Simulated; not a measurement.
# CH4Ge+ (quartet): one geometry, many settings

What do other methods and options give for CH4Ge+ (quartet) at this geometry, and how long do they take?

Computed with an electronic-structure code, Gaussian basis. Level: the settings change from run to run.

21 further runs of the same task are left out: 5 that didn't finish, 16 set aside as unsound or not needed.

## Step 1: The geometry

The geometry is a PBE0/def2-TZVP stationary point (not a proven minimum) of the parent state, kept for this charge and spin. No spin-orbit coupling is included. The filled d shell of Ge may be among the frozen orbitals whatever the setting's name suggests; the logs give the count.

6 atoms, charge 1, spin multiplicity 4.

Atoms are counted from 1 here; the program's logs count them from 0.

Bond lengths: Ge1–C2 1.973 Å, Ge1–H3 1.548 Å, C2–H4 1.089 Å, C2–H5 1.091 Å, C2–H6 1.091 Å. Angles: C2–Ge1–H3 119.8°, Ge1–C2–H4 109.1°, Ge1–C2–H5 109.5°, Ge1–C2–H6 109.5°, H4–C2–H5 109.2°, H4–C2–H6 109.2°, H5–C2–H6 110.2°.

Coordinates:

```xyz
6

Ge    0.0000   -0.0339    0.3367
C     0.0000    0.0760   -1.6330
H     0.0000    1.2646    1.1794
H     0.0000   -0.9316   -2.0470
H     0.8946    0.6023   -1.9682
H    -0.8946    0.6023   -1.9682
```

## Step 2: CISD/6-31G

File in.yaml:

```yaml
crystal:
  periodic: [false, false, false]
  atoms:
    - {symbol: Ge, position_ang: [0.000000, -0.033908, 0.336669]}
    - {symbol: C, position_ang: [0.000000, 0.076047, -1.633008]}
    - {symbol: H, position_ang: [0.000000, 1.264562, 1.179449]}
    - {symbol: H, position_ang: [0.000000, -0.931556, -2.046951]}
    - {symbol: H, position_ang: [0.894568, 0.602256, -1.968225]}
    - {symbol: H, position_ang: [-0.894568, 0.602256, -1.968225]}
basis:
  gaussian: {orbitals: 6-31G}
total_charge: 1
magnetization: {spin_polarized: false, initial_magnetization: 3}
correlation: {active_space: {ras: {orbitals: [4, 3, 24], electrons: 11, max_holes: 2, max_particles: 2}, fixed_orbitals: true}}
```

The run is started by

```console
$ dft run in.yaml --threads 1 --pin off --events-out ev --progress --plain --max-ram 2393MiB
```

What it wrote:

```text
Functional definition: HF
  name "HF"
  cite "Fock, Z. Phys. 61, 126 (1930) doi:10.1007/BF01340294"
  parent pbe
  exchange = exact_x
  correlation = 0
505 factors; integrals over basis functions are off by at most 4.7e-4 eV
mean field evaluation 1: about -57543.1644 eV, gradient 2.3e1 eV
mean field evaluation 2: about -57543.1649 eV, gradient 2.3e1 eV
mean field evaluation 4: about -57545.3653 eV, gradient 1.4e0 eV
mean field evaluation 8: about -57545.4154 eV, gradient 1.0e-1 eV
mean field -57545.41544667 eV, -2114.7550119815 hartree, gradient 2.2e-6 eV, S^2 3.750000; 0 other end points of the search recorded, 0 dependent functions left out
reference -57545.41544667 eV, -2114.7550119815 hartree; 22, 19 occupied and 24, 27 virtual orbitals, 505 factors
state -57549.08830935 eV, -2114.8899871956 hartree
Total energy: -57549.08830935 eV, -2114.8899871956 hartree
```

It took 3.7 s on 1 thread of Arm Neoverse V1, shared host.

From the report: 62,243 determinants.

## Step 3: BCCD on UHF/cc-pVDZ

Edit in.yaml of step 2 so:

```diff
@@ -10,5 +10,6 @@
 basis:
-  gaussian: {orbitals: 6-31G}
+  gaussian: {orbitals: cc-pVDZ, fitting: {mean_field: def2-universal-jkfit}}
 total_charge: 1
-magnetization: {spin_polarized: false, initial_magnetization: 3}
-correlation: {active_space: {ras: {orbitals: [4, 3, 24], electrons: 11, max_holes: 2, max_particles: 2}, fixed_orbitals: true}}
+magnetization: {spin_polarized: true, initial_magnetization: 3}
+correlation: {method: bccd, electrons: outside_noble_gas}
+accuracy: high
```

Same command.

What it wrote (excerpt; [...] marks lines left out):

```text
Functional definition: HF
  name "HF"
  cite "Fock, Z. Phys. 61, 126 (1930) doi:10.1007/BF01340294"
  parent pbe
[...]
413 factors; integrals over basis functions are off by at most 3.8e-1 eV
[...]
mean field -57554.47997876 eV, -2115.0881273916 hartree, gradient 2.3e-8 eV, S^2 3.775534; 3 other end points of the search recorded, 0 dependent functions left out
determinant -57554.47997876 eV, -2115.0881273916 hartree, with singles and doubles -57560.43923402 eV, -2115.3071259833 hartree
determinant -57551.57767376 eV, -2114.9814696501 hartree, with singles and doubles -57557.38233614 eV, -2115.1947870583 hartree
determinant -57551.54343752 eV, -2114.9802114915 hartree, with singles and doubles -57557.37352427 eV, -2115.1944632278 hartree
15 core orbitals not correlated: weight in the atoms' cores, before any rotation towards them, 0.999 or more for the frozen orbitals, at most 0.001 for the correlated occupied ones
reference -57554.47997876 eV, -2115.0881273916 hartree; 7, 4 occupied and 39, 42 virtual orbitals, 413 factors
second order -4.96056749 eV of doubles, -0.00000000 eV of singles
cycle   1  -5.95167013 eV  change    7.6e-3 eV  update   8.4e-3
[...]
cycle  22  -5.94906937 eV  change  -5.7e-10 eV  update   1.1e-9
Total energy: -57560.42904813 eV, -2115.3067516585 hartree
```

It took 5.5 s on 1 thread of Arm Neoverse V1, shared host.

From the report: ⟨S²⟩ of the determinant 3.776 (pure quartet: 3.75); correlation -5.9491 eV; largest double amplitude 0.08.

## Step 4: CASSCF(11,8)/STO-3G

Edit in.yaml of step 3 so:

```diff
@@ -10,6 +10,6 @@
 basis:
-  gaussian: {orbitals: cc-pVDZ, fitting: {mean_field: def2-universal-jkfit}}
+  gaussian: {orbitals: STO-3G}
 total_charge: 1
-magnetization: {spin_polarized: true, initial_magnetization: 3}
-correlation: {method: bccd, electrons: outside_noble_gas}
-accuracy: high
+magnetization: {spin_polarized: false, initial_magnetization: 3}
+correlation: {active_space: {window: {electrons: 11, orbitals: 8}, states: [{multiplicity: 4, weights: [1, 1, 1]}], root: 1}}
+scf: {lower_state_search: light}
```

The command is unchanged.

What it wrote:

```text
Functional definition: HF
  name "HF"
  cite "Fock, Z. Phys. 61, 126 (1930) doi:10.1007/BF01340294"
  parent pbe
  exchange = exact_x
  correlation = 0
378 factors; integrals over basis functions are off by at most 3.5e-8 eV
mean field evaluation 1: about -56900.4087 eV, gradient 8.1e0 eV
mean field evaluation 2: about -56900.4474 eV, gradient 8.1e0 eV
mean field evaluation 4: about -56901.0566 eV, gradient 1.2e0 eV
mean field evaluation 8: about -56901.1396 eV, gradient 5.8e-2 eV
mean field -56901.13962429 eV, -2091.0783122151 hartree, gradient 9.3e-6 eV, S^2 3.750000; 0 other end points of the search recorded, 0 dependent functions left out
reference -56901.13962429 eV, -2091.0783122151 hartree; 22, 19 occupied and 5, 8 virtual orbitals, 378 factors
state -56901.69933047 eV, -2091.0988810378 hartree
state -56898.03324555 eV, -2090.9641549020 hartree
state -56897.90611966 eV, -2090.9594831114 hartree
Total energy: -56898.03324555 eV, -2090.9641549020 hartree
```

Wall time 2.8 s (1 thread of Arm Neoverse V1, shared host).

From the report: 560 determinants; active occupations (of the averaged states) 2.00, 1.97, 1.67, 1.67, 1.66, 1.00, 1.00, 0.03.

## Step 5: NEVPT2(11,7)/6-31G

Edit in.yaml of step 4 so:

```diff
@@ -10,6 +10,6 @@
 basis:
-  gaussian: {orbitals: STO-3G}
+  gaussian: {orbitals: 6-31G}
 total_charge: 1
 magnetization: {spin_polarized: false, initial_magnetization: 3}
-correlation: {active_space: {window: {electrons: 11, orbitals: 8}, states: [{multiplicity: 4, weights: [1, 1, 1]}], root: 1}}
-scf: {lower_state_search: light}
+correlation: {method: sc_nevpt2, electrons: outside_noble_gas, active_space: {window: {electrons: 11, orbitals: 7}, states: [{multiplicity: 4, weights: [0.5, 0.5]}]}}
+output: {forces: true}
```

The command is unchanged.

What it wrote (excerpt; [...] marks lines left out):

```text
Functional definition: HF
  name "HF"
  cite "Fock, Z. Phys. 61, 126 (1930) doi:10.1007/BF01340294"
  parent pbe
[...]
874 factors; integrals over basis functions are off by at most 2.4e-7 eV
[...]
mean field -57545.41579497 eV, -2114.7550247815 hartree, gradient 4.6e-6 eV, S^2 3.750000; 0 other end points of the search recorded, 0 dependent functions left out
reference -57545.41579497 eV, -2114.7550247815 hartree; 22, 19 occupied and 24, 27 virtual orbitals, 874 factors
state -57545.30802225 eV, -2114.7510642070 hartree
state -57542.37920404 eV, -2114.6434321230 hartree
state -57545.30802225 eV, -2114.7510642070 hartree; corrected -57548.02287256 eV, -2114.8508331155 hartree
state -57542.37920404 eV, -2114.6434321230 hartree; corrected -57545.01600431 eV, -2114.7403327455 hartree
[...]
WARN: the results are in doubt because the forces break the atoms' symmetry
Total energy: -57546.51943843 eV, -2114.7955829305 hartree
Atom 0 at     0.000000    -0.033908     0.336669 Å, force    -0.062690    -1.570181     2.816589 eV/Å
Atom 1 at     0.000000     0.076047    -1.633008 Å, force     3.435102     1.120717    -0.776658 eV/Å
Atom 2 at     0.000000     1.264562     1.179449 Å, force     0.015540     0.767549    -0.245629 eV/Å
Atom 3 at     0.000000    -0.931556    -2.046951 Å, force    -1.237667    -1.148170    -0.527298 eV/Å
Atom 4 at     0.894568     0.602256    -1.968225 Å, force    -0.135637     0.493819     0.011144 eV/Å
Atom 5 at    -0.894568     0.602256    -1.968225 Å, force    -2.014647     0.336267    -1.278149 eV/Å
Dipole moment:    -0.061597     0.149568    -0.845804 e Å
In doubt: the forces break the atoms' symmetry
```

Run time: 4.8 s. Hardware: 1 thread of Arm Neoverse V1, shared host.

From the report: 35 determinants; active occupations (of the averaged states) 2.00, 2.00, 2.00, 1.50, 1.50, 1.00, 1.00. Mind the lines of doubt at the end of the log.

## Step 6: CCSD(T) on ROHF/def2-mTZVP

Edit in.yaml of step 5 so:

```diff
@@ -10,6 +10,7 @@
 basis:
-  gaussian: {orbitals: 6-31G}
+  gaussian: {orbitals: def2-mTZVP}
 total_charge: 1
 magnetization: {spin_polarized: false, initial_magnetization: 3}
-correlation: {method: sc_nevpt2, electrons: outside_noble_gas, active_space: {window: {electrons: 11, orbitals: 7}, states: [{multiplicity: 4, weights: [0.5, 0.5]}]}}
+correlation: {method: ccsd_t, electrons: outside_noble_gas, diis_vectors: 12}
+scf: {omitted_lower_state_checks: [cluster_reference]}
 output: {forces: true}
```

Launched as before.

What it wrote (excerpt; [...] marks lines left out):

```text
Functional definition: HF
  name "HF"
  cite "Fock, Z. Phys. 61, 126 (1930) doi:10.1007/BF01340294"
  parent pbe
[...]
659 factors; integrals over basis functions are off by at most 1.1e-3 eV
[...]
mean field -57555.19250397 eV, -2115.1143122104 hartree, gradient 2.8e-6 eV, S^2 3.750000; 1 other end points of the search recorded, 0 dependent functions left out
15 core orbitals not correlated: weight in the atoms' cores, before any rotation towards them, 0.999 or more for the frozen orbitals, at most 0.001 for the correlated occupied ones
reference -57555.19250397 eV, -2115.1143122104 hartree; 7, 4 occupied and 45, 48 virtual orbitals, 659 factors
second order -4.69927001 eV of doubles, -0.09491535 eV of singles
cycle   1  -5.38757007 eV  change   -5.9e-1 eV  update   7.9e-2
[...]
cycle  14  -5.74404378 eV  change   -4.8e-7 eV  update   1.1e-6
perturbative correction -0.16072143 eV, -0.0059064035 hartree
[...]
Total energy: -57561.09726918 eV, -2115.3313083294 hartree
Atom 0 at     0.000000    -0.033908     0.336669 Å, force    -0.000000    -3.090344     2.133648 eV/Å
Atom 1 at     0.000000     0.076047    -1.633008 Å, force     0.000000     1.600550    -4.366697 eV/Å
Atom 2 at     0.000000     1.264562     1.179449 Å, force     0.000000     1.943653     0.277067 eV/Å
Atom 3 at     0.000000    -0.931556    -2.046951 Å, force     0.000000    -0.789380     0.997646 eV/Å
Atom 4 at     0.894568     0.602256    -1.968225 Å, force     0.254114     0.167761     0.479168 eV/Å
Atom 5 at    -0.894568     0.602256    -1.968225 Å, force    -0.254114     0.167761     0.479168 eV/Å
Dipole moment:     0.000000     0.231203    -0.400344 e Å
Checks for a lower state left out: cluster_reference
```

It took 10 s on 1 thread of Arm Neoverse V1, shared host; peak memory 0.26 GiB.

From the report: correlation -5.9048 eV; T1 0.037; largest double amplitude 0.07.

## Step 7: CCSD on UHF/6-31G*

Edit in.yaml of step 6 so:

```diff
@@ -10,7 +10,8 @@
 basis:
-  gaussian: {orbitals: def2-mTZVP}
+  gaussian: {orbitals: "6-31G*"}
 total_charge: 1
-magnetization: {spin_polarized: false, initial_magnetization: 3}
-correlation: {method: ccsd_t, electrons: outside_noble_gas, diis_vectors: 12}
-scf: {omitted_lower_state_checks: [cluster_reference]}
+magnetization: {spin_polarized: true, initial_magnetization: 3}
+hamiltonian: {pseudopotentials: {relativity: scalar}}
+correlation: {method: ccsd, electrons: outside_noble_gas}
+accuracy: high
 output: {forces: true}
```

Same command.

What it wrote (excerpt; [...] marks lines left out):

```text
Functional definition: HF
  name "HF"
  cite "Fock, Z. Phys. 61, 126 (1930) doi:10.1007/BF01340294"
  parent pbe
[...]
1166 factors; integrals over basis functions are off by at most 4.5e-9 eV
[...]
mean field -58021.29109549 eV, -2132.2431195158 hartree, gradient 1.6e-8 eV, S^2 3.775362; 2 other end points of the search recorded, 0 dependent functions left out
determinant -58021.29109549 eV, -2132.2431195158 hartree, with singles and doubles -58026.66714623 eV, -2132.4406857364 hartree
determinant -58018.28383541 eV, -2132.1326047462 hartree, with singles and doubles -58023.56217999 eV, -2132.3265803316 hartree
determinant -58018.24669421 eV, -2132.1312398323 hartree, with singles and doubles -58023.55162780 eV, -2132.3261925459 hartree
15 core orbitals not correlated: weight in the atoms' cores, before any rotation towards them, 0.999 or more for the frozen orbitals, at most 0.001 for the correlated occupied ones
reference -58021.29109549 eV, -2132.2431195158 hartree; 7, 4 occupied and 36, 39 virtual orbitals, 1166 factors
second order -4.46701600 eV of doubles, -0.00000000 eV of singles
cycle   1  -5.37612039 eV  change   -1.1e-1 eV  update   1.5e-2
[...]
cycle  22  -5.39039881 eV  change  -2.6e-10 eV  update  3.7e-10
[...]
Total energy: -58026.68149430 eV, -2132.4412130181 hartree
Relativity: scalar
Atom 0 at     0.000000    -0.033908     0.336669 Å, force     0.000000    -3.082253     2.227050 eV/Å
Atom 1 at     0.000000     0.076047    -1.633008 Å, force    -0.000000     1.611383    -4.438724 eV/Å
Atom 2 at     0.000000     1.264562     1.179449 Å, force    -0.000000     1.920710     0.241554 eV/Å
Atom 3 at     0.000000    -0.931556    -2.046951 Å, force     0.000000    -0.873157     0.996538 eV/Å
Atom 4 at     0.894568     0.602256    -1.968225 Å, force     0.339251     0.211658     0.486790 eV/Å
Atom 5 at    -0.894568     0.602256    -1.968225 Å, force    -0.339251     0.211658     0.486790 eV/Å
Dipole moment:     0.000000     0.243009    -0.394069 e Å
```

It took 17 s on 1 thread of Arm Neoverse V1, shared host; peak memory 0.28 GiB.

From the report: ⟨S²⟩ of the determinant 3.775 (pure quartet: 3.75); correlation -5.3904 eV; T1 0.022; largest double amplitude 0.07.

## Step 8: The runs in one table

Where basis and cores are those of an earlier UCCSDT(Q)/cc-pVDZ run (-57560.6306 eV), and the state is the same kind, the miss against it is given. † marks a result that the program doubts.

```csv
level,correlated,functions,energy (eV),from UCCSDT(Q) (meV),time
CISD/6-31G,outside noble gas,46,-57549.0883,,3.7 s
BCCD on UHF/cc-pVDZ,outside noble gas,61,-57560.4290,201.6,5.5 s
"CASSCF(11,8)/STO-3G (excited root 1 of an average)",,27,-56898.0332,,2.8 s
"NEVPT2(11,7)/6-31G (mean of several states) †",outside noble gas,46,-57546.5194,,4.8 s
CCSD(T) on ROHF/def2-mTZVP,outside noble gas,67,-57561.0973,,10 s
CCSD on UHF/6-31G* (relativity set),outside noble gas,58,-58026.6815,,17 s
```

## Step 9: Outcome

| quantity | value |
| --- | --- |
| runs | 6 |
| quickest | CASSCF(11,8)/STO-3G (excited root 1 of an average), 2.8 s |
| slowest | CCSD on UHF/6-31G* (relativity set), 17 s |

What this shows: Total energies in different bases, with other cores or another treatment of relativity can't be set against each other. CCSD on UHF/6-31G* (relativity set) took 6 times as long as CASSCF(11,8)/STO-3G (excited root 1 of an average); the jobs differ in more than the method.
